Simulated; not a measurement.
# LaSe: response to strain

Aim: deform LaSe (equal xx and yy strain of -2 %) and compute stress, forces and field gradients with LAPW, PAW and all-electron datasets made for the crystal.

Program: an electronic-structure code. Level of theory: DFT PBEsol, scalar-relativistic. These are calculated values, not measurements.

**1. The starting structure**

It takes space group Fm-3m (No. 225, cubic). The conventional cell has a = 6.048 Å, b = 6.048 Å, c = 6.048 Å, α = 90.00°, β = 90.00°, γ = 90.00°. La (site symmetry m-3m) is surrounded by 6 Se at 3.02 Å. Se (site symmetry m-3m) is surrounded by 6 La at 3.02 Å.

Coordinates:

```
La Se
1.0
     0.00000    3.02400    3.02400
     3.02400    0.00000    3.02400
     3.02400    3.02400    0.00000
La Se
1 1
Direct
  0.00000 0.00000 0.00000
  0.50000 0.50000 0.50000
```

Atoms are numbered in the order of the input: La1, Se2.

**2. After the deformation**

Space group Fm-3m before, I4/mmm after.

**3. LAPW, all electrons**

Input file input.yaml:

```yaml
crystal:
  lattice:
    - [0.0, 2.96352, 3.024]
    - [2.96352, 0.0, 3.024]
    - [2.96352, 2.96352, 0.0]
  atoms:
    - { symbol: La, position: [0.0, 0.0, 0.0] }
    - { symbol: Se, position: [0.5, 0.5, 0.5] }
kpoints:
  mp_grid: { grid: [7, 7, 7] }
  band_path:
    path:
      - [0.0, 0.0, 0.0]
      - [0.0, 0.5, 0.5]
      - [0.25, 0.75, 0.5]
      - [0.0, 0.5, 0.0]
      - [0.0, 0.0, 0.0]
      - [0.5, 0.5, 0.0]
      - [0.37005, 0.62995, 0.0]
      - [-0.37005, 0.37005, 0.0]
      - [0.0, 0.0, 0.0]
    npoints: 5
scf:
  occupations: { method: fermi_dirac, width: 0.02 }
hamiltonian:
  xc: pbesol
  pseudopotentials: { kind: all_electron, lapw: { basis_error: 0.00025 } }
output:
  forces: true
  stress: true
  eigenvalues: true
```

On the command line:

```sh
dft run input.yaml --threads 1 --pin off --max-ram 3072MiB --backend cpu --events-out ev --progress --plain --runs-dir out
```

Standard output, cut to the lines that bear on the results:

```text
LAPW: plane waves up to 7.504 Å⁻¹, error target 2.5e-4 eV per atom; small_component_spin mean_spin; Se in spheres of 1.463 Å, 24 of its electrons in bands, Dirac shells []; La in spheres of 1.500 Å, 29 of its electrons in bands, Dirac shells []
[...]
Pseudopotentials: kind: all_electron
Pseudopotential: La, LAPW, valence charge 29, Koelling and Harmon's equation, gaussian nucleus
Pseudopotential: Se, LAPW, valence charge 24, Koelling and Harmon's equation, gaussian nucleus
Functional definition: PBEsol
[...]
Crystal: 2 atoms, lattice volume = 53.116 Å³
Basis set: ecut = 214.5395263815194 eV, 363 PW (Γ), exchange–correlation at level 2
Bands: 32, of which v1, the nominal top of the filled ones, is band 27 counted from 1 (26 counted from 0)
Symmetry: 16 space group operations
Space group: I4/mmm (ITA 139), of the structure as read, at distance tolerance 3.8e-5 Å
k-points: 40 of 343
[...]
SCF iter   1: F=—  HF=-297104.311181 eV  |F-HF|=—  |Δ(HF+E_count)|=         —  Δρ=1.40e-2  dr2=2.01e-1  ethr=3.80e-4  ⟨swp⟩=2.5  Hψ=8150  notcnv=0
[...]
the basis was enlarged: its passes take 284.4 KiB over the memory plan, 1 of 1 planned eigensolver slots
[...]
SCF iter   9: F=-297104.246005 eV  HF=-297104.246005 eV  |F-HF|=3.57e-8  |Δ(HF+E_count)|=   2.62e-9  Δρ=7.81e-6  dr2=6.88e-8  ethr=5.55e-10  ⟨swp⟩=2.0  Hψ=3952  notcnv=0
[...]
NSCF: frozen V_eff on 41 k-points
SCF converged after 9 iterations
Free energy (F): -297104.246005 eV
[...]
E sigma→0 (E₀):  -297104.244658 eV
Entropy (-TS):   -0.002693 eV (-1.346 meV/atom)
Fermi energy:    15.126791 eV
[...]
--- Forces (eV/Å), atoms counted from 1 ---
  atom   1  La     0.00000000     0.00000000     0.00000000
  atom   2  Se    -0.00000000     0.00000000    -0.00000000
[...]
--- Stress (GPa, compression-positive) ---
        3.457322       0.000000       0.000000
        0.000000       3.457322       0.000000
        0.000000       0.000000       0.018685
  P = ⅓ Tr σ = 2.3111 GPa (23.111 kbar)
--- Band table (eV; the first three rows and the last of 40) ---
[...]
```

Run time: 10 s. Hardware: 1 thread of Intel Xeon 6975P-C (Granite Rapids), shared host; peak memory 0.4 GiB.

Read from it: pressure 2.31 GPa; no gap.

**4. Frozen-core PAW**

Input file input.yaml:

```yaml
crystal:
  lattice:
    - [0.0, 2.96352, 3.024]
    - [2.96352, 0.0, 3.024]
    - [2.96352, 2.96352, 0.0]
  atoms:
    - { symbol: La, position: [0.0, 0.0, 0.0] }
    - { symbol: Se, position: [0.5, 0.5, 0.5] }
kpoints:
  mp_grid: { grid: [7, 7, 7] }
scf:
  occupations: { method: fermi_dirac, width: 0.02 }
hamiltonian:
  xc: pbesol
  pseudopotentials: { kind: paw }
output:
  forces: true
  stress: true
  eigenvalues: true
  efg: { contact_densities: true }
  write_density: true
  write_potential: true
  elf: true
  volumetric_format: npy
```

On the command line:

```sh
dft run input.yaml --threads 1 --pin off --max-ram 3072MiB --backend cpu --events-out ev --progress --plain --runs-dir out
```

Standard output, cut to the lines that bear on the results:

```text
La: output.efg is read without spin–orbit coupling, which moves field gradients at and beside such atoms by some per cent and up to a factor of two; PAW files take it under magnetization.noncollinear and magnetization.spin_orbit
[...]
Pseudopotentials: kind: paw
Pseudopotential: La, paw, valence charge 11, recommended cutoff 420 eV (normal)
Pseudopotential: Se, paw, valence charge 16, recommended cutoff 420 eV (normal)
[... 1 set-up line as earlier in the session ...]
[...]
Crystal: 2 atoms, lattice volume = 53.116 Å³
Basis set: ecut = 420 eV, 1023 PW (Γ), exchange–correlation on 60×60×60 points (8 copies of the dense FFT grid, shifted against one another)
Bands: 18, of which v1, the nominal top of the filled ones, is band 14 counted from 1 (13 counted from 0)
[... 2 set-up lines as earlier in the session ...]
k-points: 40 of 343
[...]
  atom   1  La    -0.00000000     0.00000000     0.00000000
  atom   2  Se     0.00000000     0.00000000     0.00000000
[...]
--- Stress (GPa, compression-positive) ---
        3.430555       0.000000       0.000000
        0.000000       3.430555       0.000000
        0.000000       0.000000      -0.006598
  P = ⅓ Tr σ = 2.2848 GPa (22.848 kbar)
--- PAW observables at the nuclei: V_zz in 10²¹ V/m², potentials from the cell's mean, atoms counted from 1 ---
  atom   1  La V_zz =    +3.401098   η = 0.0000   by run symmetry: allowed
            electrostatic potential = -9877.280180 V   contact ρ = 2244007.659679 e/Å³
  atom   2  Se V_zz =    +2.256512   η = 0.0000   by run symmetry: allowed
            electrostatic potential = -4714.917933 V   contact ρ = 262387.946050 e/Å³
--- Band table (eV; the first three rows and the last of 40) ---
  k-point 0: bands = ["-35.8247", "-35.8179", "-35.8128", "-35.8128", "-35.8068", "-20.3865", "-3.9630", "-3.9630", "-3.9459", "-1.5474", "9.6932", "9.7849", "9.7849", "12.6416", "12.8151", "12.8151", "13.5645", "13.7891"]
[...]
```

Run time: 3 s. Hardware: 1 thread of Intel Xeon 6975P-C (Granite Rapids), shared host; peak memory 0.49 GiB.

This run gives: pressure 2.28 GPa; no gap; Vzz La1 3.40 (η = 0.00), Se2 2.26 (η = 0.00) (10²¹ V/m²).

The fields are shown in the conventional cell of this run's space group, carried over from its grid by interpolation.

Density in a lattice plane of the grid's cell (edges 4.19 and 6.05 Å, at 0.000 of the third edge), which holds La and Se.

Ten even steps from ' ' (0.05 e/Å³) to '@' (41.28 e/Å³):
```
                                
                                
                                
                                
                                
                                
                                
                                
++::                          ::
@@**..                      ..**
++::                          ::
                                
                                
                                
                                
                                
                                
                                
                                
                                
```
Columns run along the first of these edges and rows up along the second, over one cell in 16 and 20 even steps from the bottom left corner. Atoms in the plane (fractional): La at (0.00, 0.00), Se at (0.00, 0.50).

ELF in the same plane.

Ten even steps from '0' (0.02) to '9' (0.84):
```
1489720010027984
8999510010015999
9985200111002589
4421000111000124
1111111111111111
6665432111234566
9998753111357899
8899863111368998
3589974111479985
0279974111479972
3589974111479985
8899863111368998
9998753111357899
6665432111234566
1111111111111111
4421000111000124
9985200111002589
8999510010015999
1489720010027984
0179830010038971
```
Columns run along the first of these edges and rows up along the second, over one cell in 16 and 20 even steps from the bottom left corner. Atoms in the plane (fractional): La at (0.00, 0.00), Se at (0.00, 0.50).

Both are smooth fields of the valence electrons: close to the nuclei they are not physical.

Outside the cores ELF peaks at 0.79 in the shell around Se, 0.9 Å from Se.

**5. Datasets made for this crystal**

input.yaml, as its differences from that of step 4:

```diff
@@ -14,3 +14,3 @@
   xc: pbesol
-  pseudopotentials: { kind: paw }
+  pseudopotentials: { kind: all_electron, datasets: crystal }
 output:
@@ -20,5 +20 @@
   efg: { contact_densities: true }
-  write_density: true
-  write_potential: true
-  elf: true
-  volumetric_format: npy
```

On the command line:

```sh
dft run input.yaml --threads 1 --pin off --max-ram 3072MiB --backend cpu --events-out ev --progress --plain --runs-dir out
```

Standard output, cut to the lines that bear on the results:

```text
[...]
band count auto-derived: 22 (N_el = 17.0; filled up to band 9; 13 by the electrons, moments and atoms)
La: output.efg is read without spin–orbit coupling, which moves field gradients at and beside such atoms by some per cent and up to a factor of two; PAW files take it under magnetization.noncollinear and magnetization.spin_orbit
[...]
[... 1 set-up line as earlier in the session ...]
Pseudopotential: La, paw, valence charge 11, recommended cutoff 260 eV (normal), Koelling and Harmon's equation, gaussian nucleus
Pseudopotential: Se, paw, valence charge 16, recommended cutoff 260 eV (normal), Koelling and Harmon's equation, gaussian nucleus
[... 1 set-up line as earlier in the session ...]
[...]
Crystal: 2 atoms, lattice volume = 53.116 Å³
Basis set: ecut = 260 eV, 531 PW (Γ), exchange–correlation on 48×48×48 points (8 copies of the dense FFT grid, shifted against one another)
[...]
--- Stress (GPa, compression-positive) ---
        3.455627       0.000000       0.000000
        0.000000       3.455627       0.000000
        0.000000       0.000000       0.018090
  P = ⅓ Tr σ = 2.3098 GPa (23.098 kbar)
  It holds what live shells' own plane waves past their cutoff add
--- PAW observables at the nuclei: V_zz in 10²¹ V/m², potentials from the cell's mean, atoms counted from 1 ---
  atom   1  La V_zz =    +3.453520   η = 0.0000   by run symmetry: allowed
            electrostatic potential = -9875.012383 V   contact ρ = 2243555.724356 e/Å³
  atom   2  Se V_zz =    +2.284146   η = 0.0000   by run symmetry: allowed
            electrostatic potential = -4713.253092 V   contact ρ = 262455.858049 e/Å³
--- Band table (eV; the first three rows and the last of 40) ---
  k-point 0: bands = ["-18.0062", "-1.5837", "-1.5837", "-1.5660", "0.8308", "12.0717", "12.1633", "12.1633", "15.0197", "15.1932", "15.1932", "15.9421", "16.1664", "16.3357", "16.4904", "17.0141", "17.0247", "17.0247", "17.4895", "17.5394"]
[...]
```

Wall time 5.6 s (1 thread of Intel Xeon 6975P-C (Granite Rapids), shared host); peak memory 0.58 GiB.

Read from it: pressure 2.31 GPa; no gap; Vzz La1 3.45 (η = 0.00), Se2 2.28 (η = 0.00) (10²¹ V/m²).

**6. Stress and forces compared**

Stress (GPa, compression positive):

```
          method    xx    yy     zz    yz    xz    xy
            LAPW  3.46  3.46   0.02  0.00  0.00  0.00
             PAW  3.43  3.43  -0.01  0.00  0.00  0.00
crystal datasets  3.46  3.46   0.02  0.00  0.00  0.00
```

| method | pressure (GPa) | Vzz La1 (10²¹ V/m²) | Vzz Se2 (10²¹ V/m²) | SCF cycles, all passes |
| --- | --- | --- | --- | --- |
| LAPW | 2.31 | – | – | 9 |
| PAW | 2.28 | 3.40 | 2.26 | 6 |
| crystal datasets | 2.31 | 3.45 | 2.28 | 8 |

**7. Results**

| quantity | value |
| --- | --- |
| pressure | LAPW 2.31, PAW 2.28, crystal datasets 2.31 GPa |
| largest shear or deviatoric stress (LAPW) | 2.29 GPa |

In words: The largest part of the stress beyond the pressure is 2.29 GPa in size, in the zz component; the atoms are carried along and not relaxed. No run of the undeformed cell stands beside it, so the pressure holds what the given cell had before the change. PAW: stress within 0.03 GPa of LAPW. Crystal datasets: stress within 0.01 GPa of LAPW. Spin-orbit coupling is left out, though the cell holds La; in elements this heavy it can shift bands and gaps by tenths of an eV.
